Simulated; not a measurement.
# MgTiF4: energies, forces and stress near the listed structure, part 2 of 2

Aim: see how energy, forces, stress and gap of MgTiF4 answer to further strains and shifts, distortions that keep the symmetry. Nothing is relaxed unless a step says so.

DFT PBE, scalar-relativistic, plane waves, PAW. Earlier steps stand in the parts before.

### 5 A distortion of lower symmetry

Against the listed cell: strain xx, yy, zz, yz, xz, xy = -5.0, -5.0, -2.0, +0.0, +0.0, +0.0 %; atoms moved by 0.25 Å root mean square, at most 0.50 Å.

The input, input.yaml:

```yaml
crystal:
  lattice:
    - [3.4230302215, 0.0, 0.0]
    - [0.0, 3.4230302215, 0.0]
    - [0.0, 0.0, 5.011311055]
  atoms:
    - { symbol: Mg, position: [0.0, 0.0, 0.4702122172] }
    - { symbol: Ti, position: [0.5, 0.5, -0.0970101717], spin: 1.58 }
    - { symbol: F, position: [0.5, 0.0, 0.2844337825] }
    - { symbol: F, position: [0.5, 0.0, 0.7789651948] }
    - { symbol: F, position: [0.0, 0.5, 0.7789651948] }
    - { symbol: F, position: [0.0, 0.5, 0.2844337825] }
basis:
  ecutwfc: 420
kpoints:
  mp_grid: { grid: [10, 10, 8] }
hamiltonian:
  xc: pbe
scf:
  occupations: { method: gaussian, width: 0.05 }
output:
  forces: true
  stress: true
  eigenvalues: true
  populations: true
magnetization:
  spin_polarized: true
```

Started as:

```sh
dft run input.yaml --threads 1 --pin off --max-ram 2560MiB --backend cpu --events-out ev --progress --plain --runs-dir out
```

The log of the run, cut to the lines that bear on the results:

```text
Warning: RAYON_NUM_THREADS=1 ignored (pool sized by the plan → 1); use --threads N
[...]
Pseudopotentials: kind: paw
Pseudopotential: Mg, paw, valence charge 10, recommended cutoff 420 eV (normal), Mg.paw
Pseudopotential: Ti, paw, valence charge 12, recommended cutoff 420 eV (normal), Ti.paw
Pseudopotential: F, paw, valence charge 7, recommended cutoff 420 eV (normal), F.paw
Functional definition: PBE
[...]
Crystal: 6 atoms, lattice volume = 58.718 Å³
Basis set: ecut = 420 eV, 1141 PW (Γ), exchange–correlation on 48×48×72 points (8 copies of the dense FFT grid, shifted against one another)
Bands: 32, of which v1, the nominal top of the filled ones, is band 25 counted from 1 (24 counted from 0)
Symmetry: 8 space group operations
Space group: P4mm (ITA 99), of the structure as read, at distance tolerance 3.9e-5 Å
Magnetic group: BNS 99.163 (UNI 823), of the structure as read, at distance tolerance 3.9e-5 Å
[...]
Entropy (-TS):   -0.000190 eV (-0.032 meV/atom)
Fermi energy:    12.791665 eV
[...]
--- Forces (eV/Å), atoms counted from 1 ---
  atom   1  Mg     0.00000000     0.00000000    -0.82778100
  atom   2  Ti    -0.00000000     0.00000000     7.89801963
  atom   3  F      0.00000000     0.00000000    -0.49101446
  atom   4  F      0.00000000     0.00000000    -3.04412986
  atom   5  F      0.00000000     0.00000000    -3.04412986
  atom   6  F     -0.00000000     0.00000000    -0.49101446
[...]
--- Stress (GPa, compression-positive) ---
       54.967094       0.000000      -0.000000
        0.000000      54.967094       0.000000
       -0.000000       0.000000      17.774895
  P = ⅓ Tr σ = 42.5697 GPa (425.697 kbar)
--- Band table (eV; the first three rows and the last of 210) ---
[...]
--- Löwdin populations: 6 sites ---
  site symbol       q [e]    m [muB]
     0     Mg      8.3632     0.0193
     1     Ti     11.0902     1.8439
     2      F      7.7250     0.0145
     3      F      7.4515     0.0299
     4      F      7.4515     0.0299
     5      F      7.7250     0.0145
  spilling = 0.003873 (of n_electrons = 50.000000)
```

Wall time 2.6 min (1 thread of Intel Xeon at 2.50GHz (Skylake/Cascade Lake), shared host); peak memory 0.55 GiB.

Per atom:

```
atom  moment in the atom's sphere (μB)  Löwdin electrons
 Mg1                              0.00              8.36
 Ti2                              1.09             11.09
  F3                              0.01              7.72
  F4                              0.04              7.45
  F5                              0.04              7.45
  F6                              0.01              7.72
```

The Löwdin counts miss 0.19 of the 50 electrons, which the atomic orbitals do not span, so they are no charges.

### 6 A change within the space group

Against the listed cell: strain xx, yy, zz, yz, xz, xy = +3.5, +3.5, +2.0, +0.0, +0.0, +0.0 %; atoms moved by 0.03 Å root mean square, at most 0.04 Å.

The input, input.yaml:

```yaml
crystal:
  lattice:
    - [3.7278472363, 0.0, 0.0]
    - [0.0, 3.7278472363, 0.0]
    - [0.0, 0.0, 5.2138006654]
  atoms:
    - { symbol: Mg, position: [0.0, 0.0, 0.5] }
    - { symbol: Ti, position: [0.5, 0.5, 0.0], spin: 1.58 }
    - { symbol: F, position: [0.5, 0.0, 0.2623945386] }
    - { symbol: F, position: [0.5, 0.0, 0.7376054614] }
    - { symbol: F, position: [0.0, 0.5, 0.7376054614] }
    - { symbol: F, position: [0.0, 0.5, 0.2623945386] }
basis:
  ecutwfc: 420
kpoints:
  mp_grid: { grid: [10, 10, 8] }
hamiltonian:
  xc: pbe
scf:
  occupations: { method: gaussian, width: 0.05 }
output:
  forces: true
  stress: true
  eigenvalues: true
  populations: true
magnetization:
  spin_polarized: true
```

Started as:

```sh
dft run input.yaml --threads 1 --pin off --max-ram 2560MiB --backend cpu --events-out ev --progress --plain --runs-dir out
```

The log of the run, cut to the lines that bear on the results:

```text
Warning: RAYON_NUM_THREADS=1 ignored (pool sized by the plan → 1); use --threads N
[...]
[... 5 set-up lines as earlier in the session ...]
[...]
Crystal: 6 atoms, lattice volume = 72.455 Å³
Basis set: ecut = 420 eV, 1449 PW (Γ), exchange–correlation on 50×50×72 points (8 copies of the dense FFT grid, shifted against one another)
Bands: 32, of which v1, the nominal top of the filled ones, is band 25 counted from 1 (24 counted from 0)
[... 1 set-up line as earlier in the session ...]
Space group: P4/mmm (ITA 123), of the structure as read, at distance tolerance 4.2e-5 Å
[...]
Entropy (-TS):   -0.000003 eV (-0.001 meV/atom)
Fermi energy:    9.153906 eV
[...]
--- Forces (eV/Å), atoms counted from 1 ---
  atom   1  Mg    -0.00000000     0.00000000     0.00000000
  atom   2  Ti     0.00000000     0.00000000     0.00000000
  atom   3  F      0.00000000     0.00000000    -0.37312789
  atom   4  F      0.00000000     0.00000000     0.37312789
  atom   5  F      0.00000000     0.00000000     0.37312789
  atom   6  F      0.00000000     0.00000000    -0.37312789
[...]
--- Stress (GPa, compression-positive) ---
       -8.794462       0.000000       0.000000
        0.000000      -8.794462       0.000000
        0.000000       0.000000      -5.679080
  P = ⅓ Tr σ = -7.7560 GPa (-77.560 kbar)
--- Band table (eV; the first three rows and the last of 210) ---
[...]
--- Löwdin populations: 6 sites ---
  site symbol       q [e]    m [muB]
     0     Mg      8.3577     0.0050
     1     Ti     10.8659     1.9795
     2      F      7.6506     0.0016
     3      F      7.6506     0.0016
     4      F      7.6506     0.0016
     5      F      7.6506     0.0016
  spilling = 0.003477 (of n_electrons = 50.000000)
```

Wall time 90 s (1 thread of Intel Xeon at 2.50GHz (Skylake/Cascade Lake), shared host); peak memory 0.61 GiB.

Site by site:

```
atom  moment in the atom's sphere (μB)  Löwdin electrons
 Mg1                              0.00              8.36
 Ti2                              1.50             10.87
  F3                              0.01              7.65
  F4                              0.01              7.65
  F5                              0.01              7.65
  F6                              0.01              7.65
```

The Löwdin counts miss 0.17 of the 50 electrons, which the atomic orbitals do not span, so they are no charges.

### 7 A run with other settings

input.yaml, as its differences from that of step 6:

```diff
@@ -13,3 +13,3 @@
 basis:
-  ecutwfc: 420
+  ecutwfc: "20 eV"
 kpoints:
@@ -20,7 +20,7 @@
   occupations: { method: gaussian, width: 0.05 }
+  max_iter: 50
 output:
   forces: true
+  eigenvalues: true
   stress: true
-  eigenvalues: true
-  populations: true
 magnetization:
```

Started as:

```sh
dft run input.yaml --threads 1 --pin off --max-ram 2560MiB --backend cpu --events-out ev --progress --plain --runs-dir out
```

The log of the run:

```text
Error: inconsistent input (basis.ecutwfc, kpoints): the smallest per-k basis holds n_pw = 12 plane waves (k-point 3, counted from 0 among those solved) but the deck needs at least 26 band(s) per channel, and no run solves more bands than the smallest per-k basis has plane waves; raise basis.ecutwfc until the smallest per-k basis, which caps the automatic band count, holds at least 26 plane waves
```

It took 0.62 s on 1 thread of Intel Xeon at 2.50GHz (Skylake/Cascade Lake), shared host; peak memory 0.083 GiB.

### 8 What went wrong

The program refused the input before any cycle. The line that matters: «inconsistent input (basis.ecutwfc, kpoints): the smallest per-k basis holds n_pw = 12 plane waves (k-point 3, counted from 0 among those solved) but the deck needs at least 26 band(s) per channel ...»

In the input, basis.ecutwfc is 20 eV. The basis cutoff is far too low: the plane waves can't represent the orbitals near the cores. At this value the smallest basis holds 12 plane waves, fewer than the 26 bands to be solved.

Fix: set basis.ecutwfc to 420.

### 9 Results

The summary covers parts 1 to 2.

| step | case | energy (meV/atom) | pressure (GPa) | largest force (eV/Å) | gap on the mesh (eV) |
| --- | --- | --- | --- | --- | --- |
|  | listed cell | 0 | 0.0 | 0.15 | 0.19 |
| 5 | a distortion of lower symmetry | +568.8 | 42.6 | 7.90 | 0.00 |
| 6 | a change within the space group | +30.8 | -7.8 | 0.37 | 0.18 |

Energies are counted from the listed cell, with the smearing taken to zero. A gap of 0.00 means none on the mesh at this level.

In words: At the listed geometry the pressure is 0.0 GPa and the largest force 0.15 eV/Å: not this functional's equilibrium. The comparable points lie above the listed cell. The costliest is step 5, at 569 meV/atom. Among the distorted cells of the listed formula and level the largest force, 7.90 eV/Å, acts on Ti2 in step 5. Among the distorted cells of the listed formula and level the gap runs from none (metal) to 0.18 eV.
